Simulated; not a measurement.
# C₂H₉AlSSi: single points with varied inputs

How do the results and run time of C₂H₉AlSSi respond when the settings are drawn wide?

Method: the settings change from run to run; program: unnamed code, Gaussian basis.

## (1) The geometry

An earlier PBE0-D4 in a triple-zeta def2 set relaxation fixed the geometry.

SMILES `C[SiH](C)[S][AlH2]`, 14 atoms, charge 0, spin multiplicity 1.

Atoms are counted from 1 here; the program's logs count them from 0.

Bond lengths: C1–Si2 1.858 Å, C1–H6 1.091 Å, C1–H7 1.093 Å, C1–H8 1.093 Å, Si2–C3 1.858 Å, Si2–S4 2.098 Å, Si2–H9 1.567 Å, C3–H10 1.093 Å, C3–H11 1.091 Å, C3–H12 1.093 Å, S4–Al5 2.247 Å, Al5–H13 1.583 Å, Al5–H14 1.583 Å. Angles: Si2–C1–H6 110.5°, Si2–C1–H7 111.3°, Si2–C1–H8 109.5°, H6–C1–H7 109.1°, H6–C1–H8 108.0°, H7–C1–H8 108.4°, C1–Si2–C3 113.7°, C1–Si2–S4 115.4°, C1–Si2–H9 104.9°, C3–Si2–S4 115.4°, C3–Si2–H9 104.9°, S4–Si2–H9 100.4°, Si2–C3–H10 109.5°, Si2–C3–H11 110.5°, Si2–C3–H12 111.3°, H10–C3–H11 108.0°, H10–C3–H12 108.4°, H11–C3–H12 109.1° and more.

## (2) CAM-B3LYP/x2c-TZVPPall

Set apart from the defaults: atoms shaken by 0.03 Å, high accuracy, the search for lower states set to full.

Contents of in.yaml:

```yaml
crystal:
  periodic: [false, false, false]
  atoms:
    - {symbol: C, position_ang: [-1.670159, 0.817996, 0.291423]}
    - {symbol: Si, position_ang: [-0.179330, -0.139176, -0.030908]}
    - {symbol: C, position_ang: [0.269492, -1.402608, 1.359282]}
    - {symbol: S, position_ang: [-0.023697, -0.991006, -1.961072]}
    - {symbol: Al, position_ang: [1.612688, 0.545855, -1.799097]}
    - {symbol: H, position_ang: [-1.860119, 1.669184, -0.429238]}
    - {symbol: H, position_ang: [-1.687437, 1.290407, 1.277878]}
    - {symbol: H, position_ang: [-2.594368, 0.233114, 0.265134]}
    - {symbol: H, position_ang: [0.965444, 0.862793, 0.022596]}
    - {symbol: H, position_ang: [-0.589985, -2.128935, 1.355846]}
    - {symbol: H, position_ang: [1.173316, -1.844702, 1.213066]}
    - {symbol: H, position_ang: [0.181578, -0.895904, 2.338829]}
    - {symbol: H, position_ang: [1.418009, 1.991565, -2.449506]}
    - {symbol: H, position_ang: [3.080490, -0.022030, -1.423098]}
basis:
  gaussian: {orbitals: x2c-TZVPPall}
hamiltonian: {xc: {name: CAM-B3LYP}}
accuracy: high
scf: {lower_state_search: full}
output: {forces: true}
```

The run is started by

```sh
> dft run in.yaml --threads 4 --pin off --events-out ev --progress --plain --max-ram 10444MiB
```

The log of the run (excerpt; [...] marks lines left out):

```text
Functional definition: CAM-B3LYP
  name "CAM-B3LYP"
  cite "Yanai, Tew & Handy, Chem. Phys. Lett. 393, 51 (2004) doi:10.1016/j.cplett.2004.06.011"
  cite "Iikura, Tsuneda, Yanai & Hirao, J. Chem. Phys. 115, 3540 (2001) doi:10.1063/1.1383587"
  cite "Becke, Phys. Rev. A 38, 3098 (1988) doi:10.1103/PhysRevA.38.3098"
  cite "Lee, Yang & Parr, Phys. Rev. B 37, 785 (1988) doi:10.1103/PhysRevB.37.785"
  cite "Vosko, Wilk & Nusair, Can. J. Phys. 58, 1200 (1980) doi:10.1139/p80-159"
[...]
  # Exact exchange under (alpha + beta erf(omega r))/r, Becke's under what is left of 1/r.
[...]
5516 factors; integrals over basis functions are off by at most 7.1e-8 eV
795 factors; integrals over basis functions are off by at most 1.9e-9 eV
[...]
mean field -27592.73262216 eV, -1014.0142208384 hartree, gradient 7.7e-8 eV, S^2 0.000000; 0 other end points of the search recorded, 0 dependent functions left out
[...]
reference -27592.73264776 eV, -1014.0142217791 hartree; 32, 32 occupied and 282, 282 virtual orbitals, 5516 factors
Total energy: -27592.73264776 eV, -1014.0142217791 hartree
Relativity: scalar
Atom 0 at    -1.670159     0.817996     0.291423 Å, force    -1.797174     1.836471    -0.179373 eV/Å
Atom 1 at    -0.179330    -0.139176    -0.030908 Å, force     0.650824    -1.926473     0.664071 eV/Å
Atom 2 at     0.269492    -1.402608     1.359282 Å, force    -4.366362     2.027446     0.135808 eV/Å
Atom 3 at    -0.023697    -0.991006    -1.961072 Å, force     0.180406     0.525435     0.322766 eV/Å
Atom 4 at     1.612688     0.545855    -1.799097 Å, force     0.757335     0.004451    -0.349540 eV/Å
Atom 5 at    -1.860119     1.669184    -0.429238 Å, force     0.480904    -1.013470     0.567058 eV/Å
Atom 6 at    -1.687437     1.290407     1.277878 Å, force     0.287205    -0.101271     0.026684 eV/Å
Atom 7 at    -2.594368     0.233114     0.265134 Å, force     0.236198    -0.236942    -0.131203 eV/Å
Atom 8 at     0.965444     0.862793     0.022596 Å, force     0.273975     0.214322    -0.311957 eV/Å
Atom 9 at    -0.589985    -2.128935     1.355846 Å, force     1.036770     0.319409    -0.090658 eV/Å
Atom 10 at     1.173316    -1.844702     1.213066 Å, force     2.430973    -1.342414    -0.329810 eV/Å
Atom 11 at     0.181578    -0.895904     2.338829 Å, force     0.387621    -0.226538    -0.405452 eV/Å
Atom 12 at     1.418009     1.991565    -2.449506 Å, force    -0.027000    -0.323244     0.187261 eV/Å
Atom 13 at     3.080490    -0.022030    -1.423098 Å, force    -0.531676     0.242817    -0.105654 eV/Å
Dipole moment:    -0.342593     0.116806     0.538514 e Å
```

It took 49 s on 4 threads of Arm Neoverse V1, shared host; peak memory 3.6 GiB.

Largest force 4.816 eV/Å, dipole 3.12 D.

## (3) PBE0-DH/cc-pVTZ-DK

Set apart from the defaults: the search for lower states set to off.

Contents of in.yaml:

```yaml
crystal:
  periodic: [false, false, false]
  atoms:
    - {symbol: C, position_ang: [-1.734271, 0.823686, 0.288939]}
    - {symbol: Si, position_ang: [-0.202530, -0.183396, -0.012490]}
    - {symbol: C, position_ang: [0.197550, -1.362866, 1.365966]}
    - {symbol: S, position_ang: [-0.006185, -0.963460, -1.949723]}
    - {symbol: Al, position_ang: [1.642692, 0.554898, -1.795173]}
    - {symbol: H, position_ang: [-1.848554, 1.586578, -0.482781]}
    - {symbol: H, position_ang: [-1.704699, 1.307978, 1.268006]}
    - {symbol: H, position_ang: [-2.611768, 0.172299, 0.253435]}
    - {symbol: H, position_ang: [0.971206, 0.855384, -0.006874]}
    - {symbol: H, position_ang: [-0.554183, -2.156226, 1.397459]}
    - {symbol: H, position_ang: [1.171448, -1.826744, 1.201635]}
    - {symbol: H, position_ang: [0.202902, -0.855250, 2.333610]}
    - {symbol: H, position_ang: [1.374026, 1.990771, -2.404968]}
    - {symbol: H, position_ang: [3.089367, 0.027146, -1.428243]}
basis:
  gaussian: {orbitals: cc-pVTZ-DK}
hamiltonian: {xc: {name: PBE0-DH}}
scf: {lower_state_search: off}
```

Launched as before.

The log of the run (excerpt; [...] marks lines left out):

```text
Functional definition: PBE0-DH
  name "PBE0-DH"
  cite "Brémond & Adamo, J. Chem. Phys. 135, 024106 (2011) doi:10.1063/1.3604569"
  cite "Perdew, Burke & Ernzerhof, Phys. Rev. Lett. 77, 3865 (1996) doi:10.1103/PhysRevLett.77.3865"
[...]
1626 factors; integrals over basis functions are off by at most 1.1e-3 eV
[...]
mean field -27576.22787190 eV, -1013.4076824537 hartree, gradient 3.6e-6 eV, S^2 0.000000; 0 other end points of the search recorded, 0 dependent functions left out
17 core orbitals not correlated: weight in the atoms' cores, before any rotation towards them, 1.000 or more for the frozen orbitals, at most 0.000 for the correlated occupied ones
reference -27576.22789765 eV, -1013.4076834000 hartree; 15, 15 occupied and 256, 256 virtual orbitals, 1626 factors
second order -25.13968764 eV of doubles, -0.00000000 eV of singles
Total energy: -27579.37035860 eV, -1013.5231667101 hartree
Relativity: scalar
Checks for a lower state left out: stability, starts, cluster_reference, orbital_swaps, neighbouring_geometries, increment
```

Wall time 4.9 s (4 threads of Arm Neoverse V1, shared host); peak memory 0.82 GiB.

## (4) SPW92/def2-SVP

This run has coordinates scaled by 0.92.

Contents of in.yaml:

```yaml
crystal:
  periodic: [false, false, false]
  atoms:
    - {symbol: C, position_ang: [-1.595529, 0.757791, 0.265824]}
    - {symbol: Si, position_ang: [-0.186328, -0.168724, -0.011491]}
    - {symbol: C, position_ang: [0.181746, -1.253837, 1.256689]}
    - {symbol: S, position_ang: [-0.005690, -0.886383, -1.793745]}
    - {symbol: Al, position_ang: [1.511277, 0.510506, -1.651559]}
    - {symbol: H, position_ang: [-1.700670, 1.459652, -0.444158]}
    - {symbol: H, position_ang: [-1.568323, 1.203340, 1.166566]}
    - {symbol: H, position_ang: [-2.402827, 0.158515, 0.233161]}
    - {symbol: H, position_ang: [0.893509, 0.786953, -0.006325]}
    - {symbol: H, position_ang: [-0.509848, -1.983728, 1.285662]}
    - {symbol: H, position_ang: [1.077732, -1.680604, 1.105504]}
    - {symbol: H, position_ang: [0.186670, -0.786830, 2.146921]}
    - {symbol: H, position_ang: [1.264104, 1.831510, -2.212570]}
    - {symbol: H, position_ang: [2.842218, 0.024974, -1.313984]}
basis:
  gaussian: {orbitals: def2-SVP}
hamiltonian: {xc: {name: SPW92}}
output: {forces: true}
```

Same command.

The log of the run (excerpt; [...] marks lines left out):

```text
Functional definition: SPW92
  name "SPW92"
  cite "Dirac, Proc. Camb. Phil. Soc. 26, 376 (1930) doi:10.1017/S0305004100016108"
  cite "Slater, Phys. Rev. 81, 385 (1951) doi:10.1103/PhysRev.81.385"
  cite "Perdew & Wang, Phys. Rev. B 45, 13244 (1992) doi:10.1103/PhysRevB.45.13244"
[...]
1432 factors; their error is unknown
[...]
mean field -27401.01523790 eV, -1006.9687369176 hartree, gradient 2.2e-5 eV, S^2 0.000000; 0 other end points of the search recorded, 0 dependent functions left out
[...]
reference -27401.01527959 eV, -1006.9687384495 hartree; 32, 32 occupied and 95, 95 virtual orbitals, 1432 factors
Total energy: -27401.01527959 eV, -1006.9687384495 hartree
Atom 0 at    -1.595529     0.757791     0.265824 Å, force     0.739455    -0.258358     0.000164 eV/Å
Atom 1 at    -0.186328    -0.168724    -0.011491 Å, force    -0.250919     0.234931     0.921979 eV/Å
[...]
Atom 4 at     1.511277     0.510506    -1.651559 Å, force     0.825632     0.618863    -0.215337 eV/Å
Atom 5 at    -1.700670     1.459652    -0.444158 Å, force    -0.542490     3.216438    -3.228636 eV/Å
Atom 6 at    -1.568323     1.203340     1.166566 Å, force     0.059967     2.037426     4.071555 eV/Å
Atom 7 at    -2.402827     0.158515     0.233161 Å, force    -3.654878    -2.681052    -0.151000 eV/Å
Atom 8 at     0.893509     0.786953    -0.006325 Å, force     1.694636     1.702509     0.412485 eV/Å
Atom 9 at    -0.509848    -1.983728     1.285662 Å, force    -3.102824    -3.306070     0.144504 eV/Å
Atom 10 at     1.077732    -1.680604     1.105504 Å, force     4.080756    -1.996834    -0.648244 eV/Å
Atom 11 at     0.186670    -0.786830     2.146921 Å, force     0.028801     2.055584     4.061830 eV/Å
Atom 12 at     1.264104     1.831510    -2.212570 Å, force    -0.401440     2.250600    -0.941353 eV/Å
Atom 13 at     2.842218     0.024974    -1.313984 Å, force     2.266253    -0.802190     0.576533 eV/Å
Dipole moment:    -0.340221    -0.016304     0.572326 e Å
```

Wall time 1.1 s (4 threads of Arm Neoverse V1, shared host).

Largest force 6.118 eV/Å, dipole 3.20 D.

## (5) B2GP-PLYP/x2c-TZVPPall

Set apart from the defaults: coordinates scaled by 1.25.

Contents of in.yaml:

```yaml
crystal:
  periodic: [false, false, false]
  atoms:
    - {symbol: C, position_ang: [-2.167838, 1.029608, 0.361173]}
    - {symbol: Si, position_ang: [-0.253163, -0.229244, -0.015613]}
    - {symbol: C, position_ang: [0.246937, -1.703583, 1.707458]}
    - {symbol: S, position_ang: [-0.007731, -1.204325, -2.437154]}
    - {symbol: Al, position_ang: [2.053365, 0.693623, -2.243966]}
    - {symbol: H, position_ang: [-2.310693, 1.983223, -0.603476]}
    - {symbol: H, position_ang: [-2.130874, 1.634972, 1.585008]}
    - {symbol: H, position_ang: [-3.264710, 0.215374, 0.316794]}
    - {symbol: H, position_ang: [1.214007, 1.069230, -0.008593]}
    - {symbol: H, position_ang: [-0.692729, -2.695283, 1.746824]}
    - {symbol: H, position_ang: [1.464310, -2.283430, 1.502044]}
    - {symbol: H, position_ang: [0.253628, -1.069063, 2.917013]}
    - {symbol: H, position_ang: [1.717532, 2.488464, -3.006209]}
    - {symbol: H, position_ang: [3.861709, 0.033932, -1.785304]}
basis:
  gaussian: {orbitals: x2c-TZVPPall}
hamiltonian: {xc: {name: B2GP-PLYP}}
```

Same command.

The log of the run (excerpt; [...] marks lines left out):

```text
Functional definition: B2GP-PLYP
  name "B2GP-PLYP"
  cite "Karton, Tarnopolsky, Lamère, Schatz & Martin, J. Phys. Chem. A 112, 12868 (2008) doi:10.1021/jp801805p"
  cite "Becke, Phys. Rev. A 38, 3098 (1988) doi:10.1103/PhysRevA.38.3098"
  cite "Lee, Yang & Parr, Phys. Rev. B 37, 785 (1988) doi:10.1103/PhysRevB.37.785"
[...]
1813 factors; integrals over basis functions are off by at most 1.1e-3 eV
[...]
mean field -27556.64780691 eV, -1012.6881283370 hartree, gradient 3.9e-6 eV, S^2 0.000000; 0 other end points of the search recorded, 0 dependent functions left out
17 core orbitals not correlated: weight in the atoms' cores, before any rotation towards them, 1.000 or more for the frozen orbitals, at most 0.000 for the correlated occupied ones
reference -27556.64800044 eV, -1012.6881354494 hartree; 15, 15 occupied and 282, 282 virtual orbitals, 1813 factors
second order -25.23978972 eV of doubles, -0.00000000 eV of singles
Total energy: -27565.73432474 eV, -1013.0220517085 hartree
Relativity: scalar
```

It took 10 s on 4 threads of Arm Neoverse V1, shared host; peak memory 0.88 GiB.

## (6) wB97/6-31++G**

Contents of in.yaml:

```yaml
crystal:
  periodic: [false, false, false]
  atoms:
    - {symbol: C, position_ang: [-1.734271, 0.823686, 0.288939]}
    - {symbol: Si, position_ang: [-0.202530, -0.183396, -0.012490]}
    - {symbol: C, position_ang: [0.197550, -1.362866, 1.365966]}
    - {symbol: S, position_ang: [-0.006185, -0.963460, -1.949723]}
    - {symbol: Al, position_ang: [1.642692, 0.554898, -1.795173]}
    - {symbol: H, position_ang: [-1.848554, 1.586578, -0.482781]}
    - {symbol: H, position_ang: [-1.704699, 1.307978, 1.268006]}
    - {symbol: H, position_ang: [-2.611768, 0.172299, 0.253435]}
    - {symbol: H, position_ang: [0.971206, 0.855384, -0.006874]}
    - {symbol: H, position_ang: [-0.554183, -2.156226, 1.397459]}
    - {symbol: H, position_ang: [1.171448, -1.826744, 1.201635]}
    - {symbol: H, position_ang: [0.202902, -0.855250, 2.333610]}
    - {symbol: H, position_ang: [1.374026, 1.990771, -2.404968]}
    - {symbol: H, position_ang: [3.089367, 0.027146, -1.428243]}
basis:
  gaussian: {orbitals: "6-31++G**"}
hamiltonian: {xc: {name: wB97}}
output: {forces: true}
```

Launched as before.

The log of the run (excerpt; [...] marks lines left out):

```text
Functional definition: wB97
  name "wB97"
  cite "Chai & Head-Gordon, J. Chem. Phys. 128, 084106 (2008) doi:10.1063/1.2834918"
  cite "Becke, J. Chem. Phys. 107, 8554 (1997) doi:10.1063/1.475007"
[...]
  # The coefficients of nought are those of the uniform gas.
[...]
      + integral(e_c_pw_opposite_spin*poly(b97_u_opposite, 1, cos1, cos2, cos3, cos4))
1655 factors; their error is unknown
595 factors; integrals over basis functions are off by at most 2.8e-5 eV
[...]
mean field -27530.95132415 eV, -1011.7438000136 hartree, gradient 7.9e-5 eV, S^2 0.000000; 0 other end points of the search recorded, 0 dependent functions left out
[...]
reference -27530.95129483 eV, -1011.7437989361 hartree; 32, 32 occupied and 129, 129 virtual orbitals, 1655 factors
Total energy: -27530.95129483 eV, -1011.7437989361 hartree
[...]
Atom 4 at     1.642692     0.554898    -1.795173 Å, force     0.053162    -0.033252    -0.163911 eV/Å
Atom 5 at    -1.848554     1.586578    -0.482781 Å, force    -0.042895     0.107178    -0.086049 eV/Å
Atom 6 at    -1.704699     1.307978     1.268006 Å, force    -0.008672     0.066455     0.105570 eV/Å
Atom 7 at    -2.611768     0.172299     0.253435 Å, force    -0.113234    -0.046248    -0.006950 eV/Å
Atom 8 at     0.971206     0.855384    -0.006874 Å, force    -0.059641    -0.034008     0.037794 eV/Å
Atom 9 at    -0.554183    -2.156226     1.397459 Å, force    -0.063552    -0.103002     0.020493 eV/Å
Atom 10 at     1.171448    -1.826744     1.201635 Å, force     0.120911    -0.078308     0.005050 eV/Å
Atom 11 at     0.202902    -0.855250     2.333610 Å, force     0.010407     0.044313     0.116015 eV/Å
Atom 12 at     1.374026     1.990771    -2.404968 Å, force    -0.015064    -0.027789     0.019060 eV/Å
Atom 13 at     3.089367     0.027146    -1.428243 Å, force    -0.035488    -0.003642     0.006523 eV/Å
Dipole moment:    -0.235603     0.091253     0.604635 e Å
```

It took 7 s on 4 threads of Arm Neoverse V1, shared host; peak memory 0.43 GiB.

Largest force 0.175 eV/Å, dipole 3.15 D.

## (7) RPA/aug-pcseg-2

Set apart from the defaults: atoms shaken by 0.08 Å, density fitting with def2-universal-jkfit.

Contents of in.yaml:

```yaml
crystal:
  periodic: [false, false, false]
  atoms:
    - {symbol: C, position_ang: [-1.680133, 0.635278, 0.201972]}
    - {symbol: Si, position_ang: [-0.277598, -0.227754, 0.116250]}
    - {symbol: C, position_ang: [0.146722, -1.300528, 1.519780]}
    - {symbol: S, position_ang: [0.055323, -0.976847, -1.963667]}
    - {symbol: Al, position_ang: [1.584671, 0.535670, -1.761765]}
    - {symbol: H, position_ang: [-1.863819, 1.450822, -0.440260]}
    - {symbol: H, position_ang: [-1.589558, 1.173975, 1.302454]}
    - {symbol: H, position_ang: [-2.655742, 0.189629, 0.117541]}
    - {symbol: H, position_ang: [0.960053, 0.834409, 0.009889]}
    - {symbol: H, position_ang: [-0.610912, -2.105442, 1.378640]}
    - {symbol: H, position_ang: [1.138308, -1.730525, 1.296681]}
    - {symbol: H, position_ang: [0.066659, -0.878239, 2.333751]}
    - {symbol: H, position_ang: [1.416937, 1.952597, -2.299684]}
    - {symbol: H, position_ang: [3.147176, 0.085476, -1.459128]}
basis:
  gaussian: {orbitals: aug-pcseg-2, fitting: {mean_field: def2-universal-jkfit}}
hamiltonian: {xc: {name: HF}}
correlation: {method: rpa}
```

Launched as before.

The log of the run:

```text
Functional definition: HF
  name "HF"
  cite "Fock, Z. Phys. 61, 126 (1930) doi:10.1007/BF01340294"
  parent pbe
  exchange = exact_x
  correlation = 0
696 factors; integrals over basis functions are off by at most 1.3e0 eV
mean field evaluation 1: about -27463.3730 eV, gradient 3.9e1 eV
mean field evaluation 2: about -27467.0706 eV, gradient 1.4e1 eV
mean field evaluation 4: about -27467.6516 eV, gradient 7.1e-1 eV
mean field -27467.65387533 eV, -1009.4176616740 hartree, gradient 1.5e-6 eV, S^2 0.000000; 0 other end points of the search recorded, 0 dependent functions left out
17 core orbitals not correlated: weight in the atoms' cores, before any rotation towards them, 1.000 or more for the frozen orbitals, at most 0.000 for the correlated occupied ones
reference -27467.65387533 eV, -1009.4176616740 hartree; 15, 15 occupied and 417, 417 virtual orbitals, 696 factors
Total energy: -27493.17678222 eV, -1010.3556112022 hartree
```

It took 8.5 s on 4 threads of Arm Neoverse V1, shared host; peak memory 0.83 GiB.

## (8) wB97/cc-pVDZ

Contents of in.yaml:

```yaml
crystal:
  periodic: [false, false, false]
  atoms:
    - {symbol: C, position_ang: [-1.734271, 0.823686, 0.288939]}
    - {symbol: Si, position_ang: [-0.202530, -0.183396, -0.012490]}
    - {symbol: C, position_ang: [0.197550, -1.362866, 1.365966]}
    - {symbol: S, position_ang: [-0.006185, -0.963460, -1.949723]}
    - {symbol: Al, position_ang: [1.642692, 0.554898, -1.795173]}
    - {symbol: H, position_ang: [-1.848554, 1.586578, -0.482781]}
    - {symbol: H, position_ang: [-1.704699, 1.307978, 1.268006]}
    - {symbol: H, position_ang: [-2.611768, 0.172299, 0.253435]}
    - {symbol: H, position_ang: [0.971206, 0.855384, -0.006874]}
    - {symbol: H, position_ang: [-0.554183, -2.156226, 1.397459]}
    - {symbol: H, position_ang: [1.171448, -1.826744, 1.201635]}
    - {symbol: H, position_ang: [0.202902, -0.855250, 2.333610]}
    - {symbol: H, position_ang: [1.374026, 1.990771, -2.404968]}
    - {symbol: H, position_ang: [3.089367, 0.027146, -1.428243]}
basis:
  gaussian: {orbitals: cc-pVDZ}
hamiltonian: {xc: {name: wB97}}
output: {forces: true}
```

The command is unchanged.

The log of the run (excerpt; [...] marks lines left out):

```text
Functional definition: wB97
  name "wB97"
  cite "Chai & Head-Gordon, J. Chem. Phys. 128, 084106 (2008) doi:10.1063/1.2834918"
  cite "Becke, J. Chem. Phys. 107, 8554 (1997) doi:10.1063/1.475007"
[...]
  # The coefficients of nought are those of the uniform gas.
[...]
      + integral(e_c_pw_opposite_spin*poly(b97_u_opposite, 1, cos1, cos2, cos3, cos4))
1624 factors; their error is unknown
553 factors; integrals over basis functions are off by at most 2.3e-5 eV
[...]
mean field -27531.74285488 eV, -1011.7728882312 hartree, gradient 7.9e-5 eV, S^2 0.000000; 0 other end points of the search recorded, 0 dependent functions left out
[...]
reference -27531.74284195 eV, -1011.7728877561 hartree; 32, 32 occupied and 95, 95 virtual orbitals, 1624 factors
Total energy: -27531.74284195 eV, -1011.7728877561 hartree
[...]
Atom 4 at     1.642692     0.554898    -1.795173 Å, force     0.242652     0.122887    -0.182043 eV/Å
Atom 5 at    -1.848554     1.586578    -0.482781 Å, force    -0.043259     0.240520    -0.247767 eV/Å
Atom 6 at    -1.704699     1.307978     1.268006 Å, force     0.010945     0.145182     0.297117 eV/Å
Atom 7 at    -2.611768     0.172299     0.253435 Å, force    -0.266050    -0.191352    -0.012626 eV/Å
Atom 8 at     0.971206     0.855384    -0.006874 Å, force     0.047388     0.093119     0.102650 eV/Å
Atom 9 at    -0.554183    -2.156226     1.397459 Å, force    -0.222340    -0.241401     0.010991 eV/Å
Atom 10 at     1.171448    -1.826744     1.201635 Å, force     0.307097    -0.155208    -0.052356 eV/Å
Atom 11 at     0.202902    -0.855250     2.333610 Å, force     0.000650     0.155391     0.291551 eV/Å
Atom 12 at     1.374026     1.990771    -2.404968 Å, force    -0.021801     0.019766    -0.009833 eV/Å
Atom 13 at     3.089367     0.027146    -1.428243 Å, force     0.016733    -0.023344     0.010984 eV/Å
Dipole moment:    -0.265634     0.062148     0.599119 e Å
```

It took 5.5 s on 4 threads of Arm Neoverse V1, shared host; peak memory 0.34 GiB.

Largest force 0.348 eV/Å, dipole 3.16 D.

(Part 1 of 2 ends here.)
